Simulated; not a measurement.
# NaNb2Os: what a guessed cell relaxes into, part 3 of 4

The task: take a trial cell of NaNb2Os to zero force and stress.

DFT PBE, scalar-relativistic, plane waves, PAW.

## 5. Relaxation on the finer mesh

The end of the coarse run is made exact in the group found at a tolerance of 0.06 Å and reduced to its primitive cell.

Contents of input.yaml:

```yaml
crystal:
  lattice:
    - [2.8977544324, 0.0, 0.0]
    - [0.0, 2.8977544324, 0.0]
    - [0.0, 0.0, 9.6403588742]
  atoms:
    - { symbol: Na, position: [0.0, 0.0, 0.5] }
    - { symbol: Nb, position: [0.5, 0.5, 0.8126356046] }
    - { symbol: Nb, position: [0.5, 0.5, 0.1873643954] }
    - { symbol: Os, position: [0.0, 0.0, 0.0] }
basis:
  ecutwfc: 420
kpoints:
  mp_grid: { grid: [16, 16, 6] }
hamiltonian:
  xc: pbe
scf:
  occupations: { method: gaussian, width: 0.1 }
output:
  forces: true
  stress: true
  eigenvalues: true
  write_density: true
  write_potential: true
  elf: true
  volumetric_format: npy
relax:
  adjacent_minimum: "off"
  f_tol: 0.01
  max_steps: 80
  cell: { stress_tol: 0.05 }
```

On the command line:

```sh
dft run input.yaml --threads 1 --pin off --max-ram 2048MiB --backend cpu --events-out ev --progress --plain --runs-dir out
```

The log of the run:

```text
Warning: RAYON_NUM_THREADS=1 ignored (pool sized by the plan → 1); use --threads N
Engine: dft, aarch64-unknown-linux-gnu
Pseudopotentials: kind: paw
Pseudopotential: Na, paw, valence charge 9, recommended cutoff 420 eV (normal), Na.paw
Pseudopotential: Nb, paw, valence charge 13, recommended cutoff 420 eV (normal), Nb.paw
Pseudopotential: Os, paw, valence charge 16, recommended cutoff 420 eV (normal), Os.paw
Functional definition: PBE
  parameter kappa = 0.804
  parameter beta = 0.06672455060314922
  exchange = pbe_x(kappa = kappa, mu = beta*pi^2/3)
  correlation = pbe_c(beta = beta)
Crystal: 4 atoms, lattice volume = 80.950 Å³
Basis set: ecut = 420 eV, 1581 PW (Γ), exchange–correlation on 40×40×144 points (8 copies of the dense FFT grid, shifted against one another)
Bands: 31, of which v1, the nominal top of the filled ones, is band 26 counted from 1 (25 counted from 0)
Symmetry: 16 space group operations
Space group: P4/mmm (ITA 123), of the structure as read, at distance tolerance 4.3e-5 Å
k-points: 180 of 1536
Non-local potential: Na, projectors of the file, l = 0: 3, l = 1: 2, l = 2: 1
Non-local potential: Nb, projectors of the file, l = 0: 3, l = 1: 2, l = 2: 2, l = 3: 1
Non-local potential: Os, projectors of the file, l = 0: 3, l = 1: 2, l = 2: 2, l = 3: 1
PAW form: soft (Blöchl's): semilocal exchange-correlation on the pseudo side does not see the compensation charge
PAW one-centre angular grid: Na, 110 points (default); XC on 64 Gauss nodes
PAW one-centre angular grid: Nb, 590 points (default); XC on 64 Gauss nodes
PAW one-centre angular grid: Os, 590 points (default); XC on 64 Gauss nodes
Initial density: superposition of atomic densities (neutral atoms: chi_scale 0, normalization atom), corrected by the library's trained network
Initial wavefunctions: pseudopotential atomic-orbital guess
Functional: x = pbe(κ = 0.804, μ = 0.2195149727645171), c = pbe(β = 0.06672455060314922)
SCF iter   1: F=—  HF=-21974.335483 eV  |F-HF|=—  |Δ(HF+E_count)|=         —  Δρ=1.45e-2  dr2=1.01e0  ethr=1.77e-3  ⟨swp⟩=4.7  Hψ=19952  notcnv=0
preconditioner: auto → Kerker (q_TF=auto, 2.526 Å⁻¹)  [metal: Δε(μ)=0.010 eV  Ē_g=4.234 eV  σ=0.100 eV  W_gap=0.06  n_scr=18 (ndim 8)  ℏωp=18.0 eV  f_vac=0.000  D(μ)=3.38/eV (n_scr^D=28)]
SCF iter   2: F=—  HF=-21974.283331 eV  |F-HF|=—  |Δ(HF+E_count)|=   5.22e-2  Δρ=6.83e-3  dr2=3.74e-1  ethr=1.77e-3  ⟨swp⟩=1.0  Hψ=7021  notcnv=0  defer=1
SCF iter   3: F=—  HF=-21974.254648 eV  |F-HF|=—  |Δ(HF+E_count)|=   2.87e-2  Δρ=1.82e-3  dr2=3.83e-2  ethr=7.34e-4  ⟨swp⟩=1.6  Hψ=5714  notcnv=0  defer=2
SCF iter   4: F=—  HF=-21974.250109 eV  |F-HF|=—  |Δ(HF+E_count)|=   4.54e-3  Δρ=5.82e-4  dr2=1.39e-3  ethr=7.50e-5  ⟨swp⟩=1.8  Hψ=6243  notcnv=0  defer=8
SCF iter   5: F=—  HF=-21974.249879 eV  |F-HF|=—  |Δ(HF+E_count)|=   2.30e-4  Δρ=2.45e-4  dr2=1.41e-4  ethr=2.73e-6  ⟨swp⟩=1.6  Hψ=6303  notcnv=0  defer=14
SCF iter   6: F=—  HF=-21974.249846 eV  |F-HF|=—  |Δ(HF+E_count)|=   3.38e-5  Δρ=7.33e-5  dr2=6.65e-6  ethr=2.77e-7  ⟨swp⟩=2.0  Hψ=6471  notcnv=0  defer=14
SCF iter   7: F=—  HF=-21974.249836 eV  |F-HF|=—  |Δ(HF+E_count)|=   1.01e-5  Δρ=3.35e-5  dr2=8.54e-7  ethr=1.30e-8  ⟨swp⟩=2.0  Hψ=9310  notcnv=0  defer=77
SCF iter   8: F=—  HF=-21974.249835 eV  |F-HF|=—  |Δ(HF+E_count)|=   7.87e-8  Δρ=1.06e-5  dr2=1.10e-7  ethr=1.67e-9  ⟨swp⟩=2.0  Hψ=8510  notcnv=0  defer=77
SCF iter   9: F=-21974.249835 eV  HF=-21974.249835 eV  |F-HF|=1.49e-9  |Δ(HF+E_count)|=   1.36e-8  Δρ=2.48e-6  dr2=6.75e-9  ethr=1.96e-10  ⟨swp⟩=9.9  Hψ=32673  notcnv=0
the search or the solves at the SCF's close seem to have found levels that the self-consistency loop had missed (the run counts 1). By its estimate they hold under 1e-12 electrons; where the run keeps them, the occupations were computed again with them
SCF 1 converged in 9 iterations: F = -21974.249835 eV  dr2 = 6.75e-9
relax step   1: F+E_penalty+E_count = -21974.24983542 eV  Δ(F+E_penalty+E_count) = +0.000e0 eV  max|allowed force component| = 8.963e-2 eV/Å  Δτ_max = 0.0000 Å  P = +0.154 GPa  Ω = 80.950 Å³  (9 SCF iters, dr2 threshold 1.00e-7 eV, accepted)
Crystal: 4 atoms, lattice volume = 80.584 Å³
Initial density: handed on by an earlier stage of this run
Initial wavefunctions: those handed on with the density
iter 1 solved again at ethr=1.03e-4 eV; its pass at ethr=3.10e-3 eV (dr2=5.25e-2 eV) is discarded
SCF iter   1: F=—  HF=-21974.253147 eV  |F-HF|=—  |Δ(HF+E_count)|=         —  Δρ=3.86e-3  dr2=5.26e-2  ethr=1.03e-4  ⟨swp⟩=1.0  Hψ=21149  notcnv=0
preconditioner: auto → Kerker (q_TF=auto, 2.528 Å⁻¹)  [metal: Δε(μ)=0.007 eV  Ē_g=4.070 eV  σ=0.100 eV  W_gap=0.04  n_scr=18 (ndim 8)  ℏωp=18.0 eV  f_vac=0.000  D(μ)=4.07/eV (n_scr^D=36)]
SCF iter   2: F=—  HF=-21974.250670 eV  |F-HF|=—  |Δ(HF+E_count)|=   2.48e-3  Δρ=1.90e-3  dr2=1.72e-2  ethr=1.03e-4  ⟨swp⟩=1.0  Hψ=5580  notcnv=0
SCF iter   3: F=—  HF=-21974.249520 eV  |F-HF|=—  |Δ(HF+E_count)|=   1.15e-3  Δρ=3.41e-4  dr2=1.22e-3  ethr=3.37e-5  ⟨swp⟩=1.4  Hψ=5754  notcnv=0
SCF iter   4: F=—  HF=-21974.249392 eV  |F-HF|=—  |Δ(HF+E_count)|=   1.28e-4  Δρ=1.32e-4  dr2=4.94e-5  ethr=2.38e-6  ⟨swp⟩=1.9  Hψ=6064  notcnv=0
SCF iter   5: F=—  HF=-21974.249374 eV  |F-HF|=—  |Δ(HF+E_count)|=   1.77e-5  Δρ=5.62e-5  dr2=5.44e-6  ethr=9.69e-8  ⟨swp⟩=2.0  Hψ=7603  notcnv=0
SCF iter   6: F=—  HF=-21974.249372 eV  |F-HF|=—  |Δ(HF+E_count)|=   1.57e-6  Δρ=2.69e-5  dr2=6.19e-7  ethr=1.07e-8  ⟨swp⟩=2.0  Hψ=9292  notcnv=0
SCF iter   7: F=-21974.249372 eV  HF=-21974.249372 eV  |F-HF|=2.64e-8  |Δ(HF+E_count)|=   1.92e-7  Δρ=6.72e-6  dr2=6.50e-8  ethr=7.84e-10  ⟨swp⟩=8.6  Hψ=35709  notcnv=0
SCF 2 converged in 7 iterations: F = -21974.249372 eV  dr2 = 6.50e-8
  Residual-converged pass: ⟨swp⟩=1.0  Hψ=6300  notcnv=0  max |occ|·‖R‖ = 7.0e-9 eV (tolerance 1.0e-8 eV)  dr2=6.50e-8  dr2_onsite=8.65e-10  max |Δocc| = 2.2e-10
relax step   2: F+E_penalty+E_count = -21974.24937210 eV  Δ(F+E_penalty+E_count) = +4.633e-4 eV  max|allowed force component| = 1.405e-1 eV/Å  Δτ_max = 0.0256 Å  P = -0.668 GPa  Ω = 80.584 Å³  energy of the carried Pulay correction = +6.471e-5 eV  (7 SCF iters, dr2 threshold 4.00e-7 eV, rejected (line search))
Crystal: 4 atoms, lattice volume = 80.573 Å³
iter 1 solved again at ethr=1.16e-5 eV; its pass at ethr=3.10e-3 eV (dr2=5.92e-3 eV) is discarded
SCF iter   1: F=—  HF=-21974.251586 eV  |F-HF|=—  |Δ(HF+E_count)|=         —  Δρ=1.53e-3  dr2=5.97e-3  ethr=1.16e-5  ⟨swp⟩=1.9  Hψ=21318  notcnv=0
preconditioner: auto → Kerker (q_TF=auto, 2.528 Å⁻¹)  [metal: Δε(μ)=0.003 eV  Ē_g=4.130 eV  σ=0.100 eV  W_gap=0.02  n_scr=18 (ndim 8)  ℏωp=18.0 eV  f_vac=0.000  D(μ)=3.64/eV (n_scr^D=28)]
SCF iter   2: F=—  HF=-21974.251313 eV  |F-HF|=—  |Δ(HF+E_count)|=   2.73e-4  Δρ=7.94e-4  dr2=2.08e-3  ethr=1.16e-5  ⟨swp⟩=1.0  Hψ=5580  notcnv=0
SCF iter   3: F=—  HF=-21974.251170 eV  |F-HF|=—  |Δ(HF+E_count)|=   1.43e-4  Δρ=1.33e-4  dr2=1.53e-4  ethr=4.09e-6  ⟨swp⟩=1.5  Hψ=5731  notcnv=0
SCF iter   4: F=—  HF=-21974.251152 eV  |F-HF|=—  |Δ(HF+E_count)|=   1.83e-5  Δρ=5.24e-5  dr2=1.05e-5  ethr=3.00e-7  ⟨swp⟩=1.8  Hψ=5992  notcnv=0
SCF iter   5: F=—  HF=-21974.251138 eV  |F-HF|=—  |Δ(HF+E_count)|=   1.38e-5  Δρ=2.06e-5  dr2=7.55e-7  ethr=2.06e-8  ⟨swp⟩=1.8  Hψ=6207  notcnv=0
SCF iter   6: F=—  HF=-21974.251138 eV  |F-HF|=—  |Δ(HF+E_count)|=   2.09e-7  Δρ=1.17e-5  dr2=9.52e-8  ethr=1.48e-9  ⟨swp⟩=2.0  Hψ=9381  notcnv=0
SCF iter   7: F=—  HF=-21974.251138 eV  |F-HF|=—  |Δ(HF+E_count)|=   3.32e-8  Δρ=3.20e-6  dr2=1.47e-8  ethr=1.87e-10  ⟨swp⟩=2.0  Hψ=9158  notcnv=0
SCF iter   8: F=—  HF=-21974.251138 eV  |F-HF|=—  |Δ(HF+E_count)|=   1.90e-9  Δρ=7.03e-7  dr2=7.39e-10  ethr=2.88e-11  ⟨swp⟩=2.0  Hψ=8359  notcnv=0
SCF iter   9: F=—  HF=-21974.251138 eV  |F-HF|=—  |Δ(HF+E_count)|=  1.46e-11  Δρ=1.55e-7  dr2=4.65e-11  ethr=1.45e-12  ⟨swp⟩=1.9  Hψ=6261  notcnv=0
SCF iter  10: F=-21974.251138 eV  HF=-21974.251138 eV  |F-HF|=0.00e0  |Δ(HF+E_count)|=  1.09e-11  Δρ=4.25e-8  dr2=3.41e-12  ethr=1.00e-12  ⟨swp⟩=5.2  Hψ=21930  notcnv=0
SCF 3 converged in 10 iterations: F = -21974.251138 eV  dr2 = 3.41e-12
relax step   3: F+E_penalty+E_count = -21974.25113750 eV  Δ(F+E_penalty+E_count) = -1.302e-3 eV  max|allowed force component| = 1.150e-2 eV/Å  Δτ_max = 0.0125 Å  P = +0.107 GPa  Ω = 80.573 Å³  energy of the carried Pulay correction = +6.669e-5 eV  (10 SCF iters, accepted)
Crystal: 4 atoms, lattice volume = 80.650 Å³
iter 1 solved again at ethr=1.14e-7 eV; its pass at ethr=3.10e-3 eV (dr2=5.79e-5 eV) is discarded
SCF iter   1: F=—  HF=-21974.251162 eV  |F-HF|=—  |Δ(HF+E_count)|=         —  Δρ=1.08e-4  dr2=5.88e-5  ethr=1.14e-7  ⟨swp⟩=2.8  Hψ=25194  notcnv=0
preconditioner: auto → Kerker (q_TF=auto, 2.528 Å⁻¹)  [metal: Δε(μ)=0.002 eV  Ē_g=4.119 eV  σ=0.100 eV  W_gap=0.01  n_scr=18 (ndim 8)  ℏωp=18.0 eV  f_vac=0.000  D(μ)=3.65/eV (n_scr^D=28)]
SCF iter   2: F=—  HF=-21974.251148 eV  |F-HF|=—  |Δ(HF+E_count)|=   1.41e-5  Δρ=5.00e-5  dr2=1.99e-5  ethr=1.14e-7  ⟨swp⟩=1.0  Hψ=5580  notcnv=0
SCF iter   3: F=—  HF=-21974.251141 eV  |F-HF|=—  |Δ(HF+E_count)|=   6.41e-6  Δρ=1.24e-5  dr2=2.13e-6  ethr=3.91e-8  ⟨swp⟩=1.3  Hψ=5660  notcnv=0
SCF iter   4: F=—  HF=-21974.251141 eV  |F-HF|=—  |Δ(HF+E_count)|=   2.60e-7  Δρ=6.36e-6  dr2=8.65e-8  ethr=4.18e-9  ⟨swp⟩=1.8  Hψ=6064  notcnv=0
iter 5 did not close the SCF: its close was put off for the readings that it lacked (scf_convergence_deferred on its scf_iter line)
SCF iter   5: F=-21974.251141 eV  HF=-21974.251141 eV  |F-HF|=1.09e-8  |Δ(HF+E_count)|=   1.66e-8  Δρ=3.05e-6  dr2=1.24e-8  ethr=1.70e-10  ⟨swp⟩=2.0  Hψ=9242  notcnv=0
SCF iter   6: F=-21974.251141 eV  HF=-21974.251141 eV  |F-HF|=6.84e-10  |Δ(HF+E_count)|=   4.34e-9  Δρ=9.50e-7  dr2=1.49e-9  ethr=2.43e-11  ⟨swp⟩=5.0  Hψ=29988  notcnv=0
SCF 4 converged in 6 iterations: F = -21974.251141 eV  dr2 = 1.49e-9
relax step   4: F+E_penalty+E_count = -21974.25114113 eV  Δ(F+E_penalty+E_count) = -3.630e-6 eV  max|allowed force component| = 4.251e-3 eV/Å  Δτ_max = 0.0002 Å  P = -0.040 GPa  Ω = 80.650 Å³  energy of the carried Pulay correction = +5.300e-5 eV  (6 SCF iters, dr2 threshold 3.12e-8 eV, accepted)
Initial wavefunctions: pseudopotential atomic-orbital guess (no wavefunctions were taken with the density)
iter 1 solved again at ethr=2.83e-7 eV; its pass at ethr=3.10e-3 eV (dr2=1.44e-4 eV) is discarded
SCF iter   1: F=—  HF=-21974.251101 eV  |F-HF|=—  |Δ(HF+E_count)|=         —  Δρ=7.91e-6  dr2=1.04e-8  ethr=2.83e-7  ⟨swp⟩=3.0  Hψ=32879  notcnv=0
eigensolver tolerance schedule: the retry pair's looser diagonalisation over-reported the residual by 13923.48 of it (diagonalisation noise at an unbounded share of the residual, at the tolerance the schedule requests for it); recorded, not acted on — ethr = c·dr2/N_el stays at c = 1.0e-1
preconditioner: auto → Kerker (q_TF=auto, 2.528 Å⁻¹)  [metal: Δε(μ)=0.002 eV  Ē_g=4.118 eV  σ=0.100 eV  W_gap=0.01  n_scr=18 (ndim 8)  ℏωp=18.0 eV  f_vac=0.000  D(μ)=3.65/eV (n_scr^D=28)]
SCF iter   2: F=—  HF=-21974.251086 eV  |F-HF|=—  |Δ(HF+E_count)|=   1.51e-5  Δρ=4.15e-6  dr2=2.56e-9  ethr=2.03e-11  ⟨swp⟩=3.2  Hψ=13468  notcnv=0
SCF iter   3: F=—  HF=-21974.251086 eV  |F-HF|=—  |Δ(HF+E_count)|=   1.04e-9  Δρ=6.80e-7  dr2=3.97e-10  ethr=5.01e-12  ⟨swp⟩=2.2  Hψ=9828  notcnv=0
SCF iter   4: F=—  HF=-21974.251086 eV  |F-HF|=—  |Δ(HF+E_count)|=  3.64e-12  Δρ=2.77e-7  dr2=1.18e-10  ethr=1.00e-12  ⟨swp⟩=1.0  Hψ=5580  notcnv=0
iter 5 did not close the SCF: its close was put off for the readings that it lacked (scf_convergence_deferred on its scf_iter line)
SCF iter   5: F=-21974.251086 eV  HF=-21974.251086 eV  |F-HF|=1.09e-11  |Δ(HF+E_count)|=  1.09e-11  Δρ=8.65e-8  dr2=1.20e-11  ethr=1.00e-12  ⟨swp⟩=1.0  Hψ=5580  notcnv=0
iter 6 did not close the SCF: its close was put off for the readings that it lacked (scf_convergence_deferred on its scf_iter line)
SCF iter   6: F=-21974.251086 eV  HF=-21974.251086 eV  |F-HF|=1.09e-11  |Δ(HF+E_count)|=    0.00e0  Δρ=2.63e-8  dr2=1.07e-12  ethr=1.00e-12  ⟨swp⟩=1.0  Hψ=5580  notcnv=0
iter 7 did not close the SCF: its close was put off for the readings that it lacked (scf_convergence_deferred on its scf_iter line)
SCF iter   7: F=-21974.251086 eV  HF=-21974.251086 eV  |F-HF|=0.00e0  |Δ(HF+E_count)|=  3.64e-12  Δρ=9.72e-9  dr2=2.65e-13  ethr=1.00e-12  ⟨swp⟩=1.0  Hψ=5580  notcnv=0
iter 8 did not close the SCF: its close was put off for the readings that it lacked (scf_convergence_deferred on its scf_iter line)
SCF iter   8: F=-21974.251086 eV  HF=-21974.251086 eV  |F-HF|=0.00e0  |Δ(HF+E_count)|=  3.64e-12  Δρ=5.74e-9  dr2=1.22e-13  ethr=1.00e-12  ⟨swp⟩=1.0  Hψ=5580  notcnv=0
SCF iter   9: F=-21974.251086 eV  HF=-21974.251086 eV  |F-HF|=0.00e0  |Δ(HF+E_count)|=    0.00e0  Δρ=2.68e-9  dr2=2.17e-14  ethr=1.00e-12  ⟨swp⟩=2.0  Hψ=15919  notcnv=0
SCF 5 converged in 9 iterations: F = -21974.251086 eV  dr2 = 2.17e-14
relax step   5: F+E_penalty+E_count = -21974.25108614 eV  Δ(F+E_penalty+E_count) = +5.499e-5 eV  max|allowed force component| = 4.230e-3 eV/Å  Δτ_max = 0.0000 Å  P = -0.040 GPa  Ω = 80.650 Å³  stress off target by 4.61e-2 GPa  SCF on the basis re-selected at this cell (its energy is not comparable with the rows above)  (9 SCF iters)
basis re-selected at this cell: Δ(F+E_penalty+E_count) = +5.499e-5 eV, ΔP = +0.000 GPa vs the last step (what re-selecting the basis moved, of the pressure what is left beyond the Pulay correction that the steps carried, after the strain that the cell walked since its last selection, with what the two solves' SCF thresholds leave and, on support functions, any second-order correction that the steps lacked; it is no measure of the basis error at this ecutwfc). This SCF's stress stands 4.61e-2 GPa from its target on what of the cell is left free (relax.cell.stress_tol is 5.00e-2 GPa) and its largest allowed force component is 4.23e-3 eV/Å (relax.f_tol is 1.00e-2 eV/Å): within both
SCF converged after 9 iterations
Free energy (F): -21974.251086 eV
Harris-Foulkes:  -21974.251086 eV  (|F-HF|=0.00e0)
Internal energy: -21974.232824 eV  (E = F + TS)
E sigma→0 (E₀):  -21974.241955 eV
Entropy (-TS):   -0.018263 eV (-4.566 meV/atom)
Fermi energy:    13.428432 eV
--- Per-component energies (eV) ---
  E_band       = -647.937546
  E_kinetic    = 1470.468614
  E_local      = -6480.004431  (includes V_loc(G=0)·N_el)
  E_nonlocal   = 354.533861
  E_hartree    = 2614.923428
  E_xc         = -655.315902
  E_vxc        = -758.094837  (∫ρ·V_xc dr)
  E_paw        = -15421.922247  (= ΣΔE_a)
  E_vpaw       = -464.687547  (= ΣTr[D̂ρ^β])
  E_aug_tail   = -0.000072  (compensation charges beyond the density's cutoff)
  E_ewald      = -3856.916073
  E_smearing   = -0.018263  (= −TS)
  E_closure    = 0.000000  (closes the sum)
  Σ components = -21974.251086   (vs F -21974.251086, Δ=0.00e0)
--- Forces (eV/Å), atoms counted from 1 ---
  atom   1  Na    -0.00000000     0.00000000     0.00000000
  atom   2  Nb     0.00000000    -0.00000000     0.00423050
  atom   3  Nb    -0.00000000     0.00000000    -0.00423050
  atom   4  Os     0.00000000     0.00000000     0.00000000
  max |Σ_I F_I| component: 8.67e-19 eV/Å
--- Stress (GPa, compression-positive) ---
       -0.046058       0.000000      -0.000000
       -0.000000      -0.046058       0.000000
       -0.000000       0.000000      -0.027918
  P = ⅓ Tr σ = -0.0400 GPa (-0.400 kbar)
--- Band table (eV; the first three rows and the last of 180) ---
  k-point 0: bands = ["-72.3152", "-41.4724", "-41.4699", "-38.9941", "-31.8500", "-31.6029", "-31.6029", "-17.6809", "-17.5929", "-17.0789", "-17.0789", "-17.0711", "-17.0711", "-10.8600", "-10.8600", "-10.8443", "5.9931", "8.2645", "8.4531", "9.1235", "10.3749", "11.1303", "12.0131", "12.0131", "12.4861", "12.5146", "13.8729", "14.9292", "15.3308", "15.3308", "16.8206"]
  k-point 1: bands = ["-72.3152", "-41.4724", "-41.4699", "-38.9941", "-31.8500", "-31.6028", "-31.6028", "-17.6809", "-17.5928", "-17.0789", "-17.0789", "-17.0711", "-17.0711", "-10.8600", "-10.8600", "-10.8443", "5.9992", "8.2697", "8.4531", "9.0362", "10.4979", "11.1301", "12.0131", "12.0131", "12.4865", "12.4936", "13.8729", "14.9326", "15.3311", "15.3311", "16.3801"]
  k-point 2: bands = ["-72.3152", "-41.4724", "-41.4699", "-38.9941", "-31.8500", "-31.6028", "-31.6028", "-17.6809", "-17.5928", "-17.0789", "-17.0789", "-17.0711", "-17.0711", "-10.8600", "-10.8600", "-10.8443", "6.0114", "8.2823", "8.4531", "8.8879", "10.7243", "11.1296", "12.0130", "12.0130", "12.4439", "12.4871", "13.8729", "14.9409", "15.3317", "15.3317", "15.9461"]
  k-point 179: bands = ["-72.2878", "-41.2850", "-41.2821", "-38.9589", "-31.8741", "-31.8741", "-31.7947", "-17.8153", "-17.8153", "-17.7940", "-17.7940", "-17.4804", "-17.4250", "-11.0389", "-11.0389", "-10.7919", "8.3618", "8.4985", "9.1359", "9.1359", "10.2818", "11.8777", "11.8777", "15.1086", "15.1086", "15.1862", "15.3700", "15.8866", "16.4858", "17.6995", "17.6995"]
--- Relaxed structure (4 steps of the walk, 3 accepted, 1 SCFs on fresh bases) ---
  F+E_penalty+E_count = -21974.25108614 eV   max|allowed force component| = 4.230e-3 eV/Å   (the final SCF, on the basis selected at the relaxed cell)
  cell:  # Å, volume = 80.6502 Å³
    - [2.8907922169065863, -7.095657334833953e-34, -1.9351792731365326e-33]
    - [-7.095657334833953e-34, 2.8907922169065863, -1.4191314669667907e-33]
    - [-6.33072702636622e-33, -4.721220155256164e-33, 9.650982774134377]
  atoms:
    - { symbol: Na, position: [7.274241206659831e-34, -5.516935111006947e-37, 0.5] }
    - { symbol: Nb, position: [0.49999999999999994, 0.49999999999999994, 0.8113226190722813] }
    - { symbol: Nb, position: [0.49999999999999994, 0.49999999999999994, 0.1886773809277185] }
    - { symbol: Os, position: [1.693699079079084e-34, 7.885971952792056e-36, -2.9264330081359176e-38] }
```

Run time: 2.4 min. Hardware: 1 thread of Arm Neoverse V1, shared host; peak memory 0.61 GiB.

Relaxation path:

```
step  E - E(step 1) (eV/cell)  largest force component (eV/Å)  pressure (GPa)  volume (Å³)
   1                   0.0000                          0.0896            0.15        80.95
   2                   0.0005                          0.1405           -0.67        80.58
   3                  -0.0013                          0.0115            0.11        80.57
   4                  -0.0013                          0.0043           -0.04        80.65
   5                  -0.0013                          0.0042           -0.04        80.65
```

Step 1 is the start. Step 5 repeats the geometry before it on a plane-wave basis chosen anew for that cell, so its energy need not be comparable with the rows above. Step 2 was tried and not accepted.

|  | before | after | change |
| --- | --- | --- | --- |
| a (Å) | 2.898 | 2.891 | -0.2 % |
| b (Å) | 2.898 | 2.891 | -0.2 % |
| c (Å) | 9.640 | 9.651 | +0.1 % |
| volume (Å³/atom) | 20.24 | 20.16 | -0.4 % |
| shortest distance (Å) | 2.731 | 2.738 | +0.2 % |
| space group (0.01 Å) | P4/mmm | P4/mmm | same |

Forces and stress were held to the start's 16 operations: a distortion of lower symmetry was not tested.

Density in a lattice plane of the grid's cell (edges 2.89 and 9.65 Å, at 0.000 of the third edge), which holds Na and Os.

Values in e/Å³, 12 rows by 6 columns:
```
 1.77  1.03  0.42  0.31  0.42  1.03
 0.23  0.23  0.27  0.30  0.27  0.23
 0.12  0.13  0.16  0.20  0.16  0.13
 0.08  0.08  0.09  0.09  0.09  0.08
 0.49  0.18  0.06  0.05  0.06  0.18
19.86  5.65  0.13  0.04  0.13  5.65
 0.49  0.18  0.06  0.05  0.06  0.18
 0.08  0.08  0.09  0.09  0.09  0.08
 0.12  0.13  0.16  0.20  0.16  0.13
 0.23  0.23  0.27  0.30  0.27  0.23
 1.77  1.03  0.42  0.31  0.42  1.03
 7.76  5.88  0.81  0.37  0.81  5.88
```
Columns run along the first of these edges and rows up along the second, over one cell in 6 and 12 even steps from the bottom left corner. Atoms in the plane (fractional): Na at (0.00, 0.50), Os at (0.00, 1.00).

ELF in the same plane.

Values, 12 rows by 6 columns:
```
0.41 0.35 0.34 0.40 0.34 0.35
0.49 0.45 0.34 0.31 0.34 0.45
0.43 0.35 0.29 0.31 0.29 0.35
0.48 0.50 0.53 0.53 0.53 0.50
0.29 0.12 0.07 0.30 0.07 0.12
0.18 0.58 0.08 0.04 0.08 0.58
0.29 0.12 0.07 0.30 0.07 0.12
0.48 0.50 0.53 0.53 0.53 0.50
0.43 0.35 0.29 0.31 0.29 0.35
0.49 0.45 0.34 0.31 0.34 0.45
0.41 0.35 0.34 0.40 0.34 0.35
0.23 0.64 0.24 0.39 0.24 0.64
```
Columns run along the first of these edges and rows up along the second, over one cell in 6 and 12 even steps from the bottom left corner. Atoms in the plane (fractional): Na at (0.00, 0.50), Os at (0.00, 1.00).

Both are smooth fields of the valence electrons: close to the nuclei they are not physical.

Maxima of ELF outside the ion cores: 0.57 between the atoms, 1.9 Å from Na; 0.54 beside Na, off the lines to its neighbours, 1.7 Å from Na.

(Part 3 of 4 ends here.)
